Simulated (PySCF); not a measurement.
# IBr (iodine monobromide): wB97X/def2-TZVP (core potential)

Aim: the vertical singlet–triplet gap of IBr (iodine monobromide) at wB97X/def2-TZVP (core potential), from 2 runs. The job is set up through a Python script.

The results are computed with PySCF 2.14.0.

2 further runs of the same task are left out: 2 set aside as unsound or not needed.

**Measured values to compare with.**

From NIST CCCBDB, for the gas: dipole moment 0.74 D.

The runs below are set against these values where they give the same quantity.

**1. The system as given**

The species is IBr (2 atoms), meant as a singlet with charge 0. SMILES: `BrI`. The shape is that of a PBE0-D4/def2-TZVP optimisation.

Bond lengths: Br1–I2 2.464 Å.

**2. The energy at wB97X/def2-TZVP (core potential)**

The input, run.py:

```python
from pyscf import gto, dft

mol = gto.Mole()
mol.atom = '''
Br   0.000000   0.000000  -0.002890
I    0.000000   0.000000   2.460860
'''
mol.basis = 'def2-tzvp'
mol.max_memory = 1860
mol.ecp = {'I': 'def2-svp'}
mol.verbose = 4
mol.build()

mf = dft.RKS(mol, xc='wb97x')
mf.conv_tol = 1e-10
mf.grids.level = 5
mf.kernel()
if not mf.converged:
    mf = mf.newton().run(mf.mo_coeff, mf.mo_occ)

e_tot = mf.e_tot
print('E(%s) = %.9f' % ('WB97X', e_tot))
```

On the command line:

```
$ OMP_NUM_THREADS=1 python run.py
```

What it wrote:

```text
PySCF version 2.14.0

[INPUT] num. atoms = 2
[INPUT] num. electrons = 60
[INPUT] charge = 0
[INPUT] spin (= nelec alpha-beta = 2S) = 0
[INPUT] symmetry False subgroup None
[INPUT] Mole.unit = angstrom
[INPUT] Symbol           X                Y                Z      unit          X                Y                Z       unit  Magmom
[INPUT]  1 Br     0.000000000000   0.000000000000  -0.002890000000 AA    0.000000000000   0.000000000000  -0.005461308500 Bohr   0.0
[INPUT]  2 I      0.000000000000   0.000000000000   2.460860000000 AA    0.000000000000   0.000000000000   4.650351430897 Bohr   0.0

nuclear repulsion = 187.937111945205
number of shells = 32
number of NR pGTOs = 198
number of NR cGTOs = 98
basis = def2-tzvp
ecp = {'I': 'def2-svp'}

******** <class 'pyscf.dft.rks.RKS'> ********
method = RKS
initial guess = minao
damping factor = 0
level_shift factor = 0
DIIS = <class 'pyscf.scf.diis.CDIIS'>
diis_start_cycle = 1
diis_space = 8
diis_damp = 0
SCF conv_tol = 1e-10
SCF conv_tol_grad = None
SCF max_cycles = 50
direct_scf = True
direct_scf_tol = 1e-13
XC library pyscf.dft.libxc version 7.0.0
    S. Lehtola, C. Steigemann, M. J.T. Oliveira, and M. A.L. Marques.,  SoftwareX 7, 1–5 (2018)
XC functionals = wb97x
radial grids:
    Treutler-Ahlrichs [JCP 102, 346 (1995); DOI:10.1063/1.469408] (M4) radial grids

becke partition: Becke, JCP 88, 2547 (1988); DOI:10.1063/1.454033
pruning grids: <function nwchem_prune>
grids dens level: 5
symmetrized grids: False
atomic radii adjust function: <function treutler_atomic_radii_adjust>
small_rho_cutoff = 0
Set gradient conv threshold to 1e-05
Initial guess from minao.
tot grids = 91560
init E= -2828.6253664871
  HOMO = -0.695784073481448  LUMO = -0.650121649120058  gap/eV = 1.24254
cycle= 1 E= -2870.19886960551  delta_E= -41.6  |g|= 3.23  |ddm|= 18.7
  HOMO = 0.00214222000553065  LUMO = 0.0500974653026705  gap/eV = 1.30493
cycle= 2 E= -2870.52561692491  delta_E= -0.327  |g|= 2.97  |ddm|= 7.24
  HOMO = -0.322526064085543  LUMO = -0.0690035391166646  gap/eV = 6.89870
cycle= 3 E= -2871.92400617223  delta_E= -1.4  |g|= 0.318  |ddm|= 2.96
  HOMO = -0.357575525134443  LUMO = -0.0687368176949548  gap/eV = 7.85970
cycle= 4 E= -2871.93673691931  delta_E= -0.0127  |g|= 0.226  |ddm|= 0.383
  HOMO = -0.361407102443139  LUMO = -0.0530871692321995  gap/eV = 8.38981
cycle= 5 E= -2871.94351447926  delta_E= -0.00678  |g|= 0.0267  |ddm|= 0.15
  HOMO = -0.362937173714012  LUMO = -0.0527546688514491  gap/eV = 8.44050
cycle= 6 E= -2871.94377387656  delta_E= -0.000259  |g|= 0.00806  |ddm|= 0.039
  HOMO = -0.362665144858775  LUMO = -0.0521468188035783  gap/eV = 8.44963
cycle= 7 E= -2871.94381160108  delta_E= -3.77e-05  |g|= 0.00351  |ddm|= 0.0182
  HOMO = -0.362565570133112  LUMO = -0.0520551782350083  gap/eV = 8.44942
cycle= 8 E= -2871.94381515045  delta_E= -3.55e-06  |g|= 0.000811  |ddm|= 0.00407
  HOMO = -0.362585842243752  LUMO = -0.052058052087105  gap/eV = 8.44989
cycle= 9 E= -2871.94381583417  delta_E= -6.84e-07  |g|= 0.000274  |ddm|= 0.00269
  HOMO = -0.362602555069366  LUMO = -0.052063912430043  gap/eV = 8.45019
cycle= 10 E= -2871.94381587502  delta_E= -4.08e-08  |g|= 4e-05  |ddm|= 0.000705
  HOMO = -0.362606760198656  LUMO = -0.0520695200780779  gap/eV = 8.45015
cycle= 11 E= -2871.94381587579  delta_E= -7.72e-10  |g|= 1.04e-05  |ddm|= 9.03e-05
  HOMO = -0.362605842282034  LUMO = -0.0520686545898883  gap/eV = 8.45015
cycle= 12 E= -2871.94381587581  delta_E= -2.55e-11  |g|= 1.57e-06  |ddm|= 2.34e-05
  HOMO = -0.36260613317253  LUMO = -0.0520689929409031  gap/eV = 8.45015
Extra cycle  E= -2871.94381587582  delta_E= -8.19e-12  |g|= 7.58e-07  |ddm|= 3.76e-06
converged SCF energy = -2871.94381587582
E(WB97X) = -2871.943815876
```

It took 40 s on 1 thread of Arm Neoverse N1, shared host; peak memory 0.47 GiB.

**3. The triplet, same level**

The input, input.py:

```python
from pyscf import gto, dft

mol = gto.M(
    atom=[
    ('Br', (0.000000, -0.000000, -0.002890)),
    ('I', (-0.000000, 0.000000, 2.460860)),
],
    spin=2,
    ecp={'I': 'def2-svp'},
    verbose=3,
    basis='def2-tzvp',
    max_memory=1860,
)

mf = dft.UKS(mol)
mf.xc = 'wb97x'
mf.conv_tol = 1e-10
mf.grids.level = 5
mf.kernel()
if not mf.converged:
    mf = mf.newton().run(mf.mo_coeff, mf.mo_occ)

e_final = mf.e_tot
print('E(%s) = %.9f' % ('WB97X', e_final))
```

On the command line:

```
$ OMP_NUM_THREADS=1 python input.py
```

What it wrote:

```text
WARN: HOMO -0.650121649120115 >= LUMO -0.695784073481402

WARN: HOMO 0.0384864161031451 >= LUMO 0.0267393027878234

converged SCF energy = -2871.86519164313  <S^2> = 2.0103983  2S+1 = 3.0069242
E(WB97X) = -2871.865191643
```

Wall time 65 s (1 thread of Arm Neoverse N1, shared host); peak memory 0.48 GiB.

**4. What came out**

Level: wB97X/def2-TZVP (core potential).

| quantity | value |
| --- | --- |
| singlet: total energy | -2871.94382 Eh |
| singlet: dipole moment | 0.81 D |
| singlet: HOMO energy | -9.87 eV |
| singlet: LUMO energy | -1.42 eV |
| singlet: HOMO–LUMO gap | 8.45 eV |
| triplet: total energy | -2871.86519 Eh |
| triplet: dipole moment | 1.17 D |
| triplet: HOMO energy (highest over α and β) | -7.77 eV |
| triplet: LUMO energy (lowest over α and β) | -3.63 eV |
| triplet: ⟨S²⟩ | 2.010 |
| vertical energy of the triplet above the singlet | 2.139 eV |

What this shows: At this shape the triplet lies 2.14 eV (206 kJ/mol) above the singlet. At wB97X/def2-TZVP: The measured dipole moment is 0.74 D (NIST CCCBDB); the computed value is 0.07 D (10 %) too high.
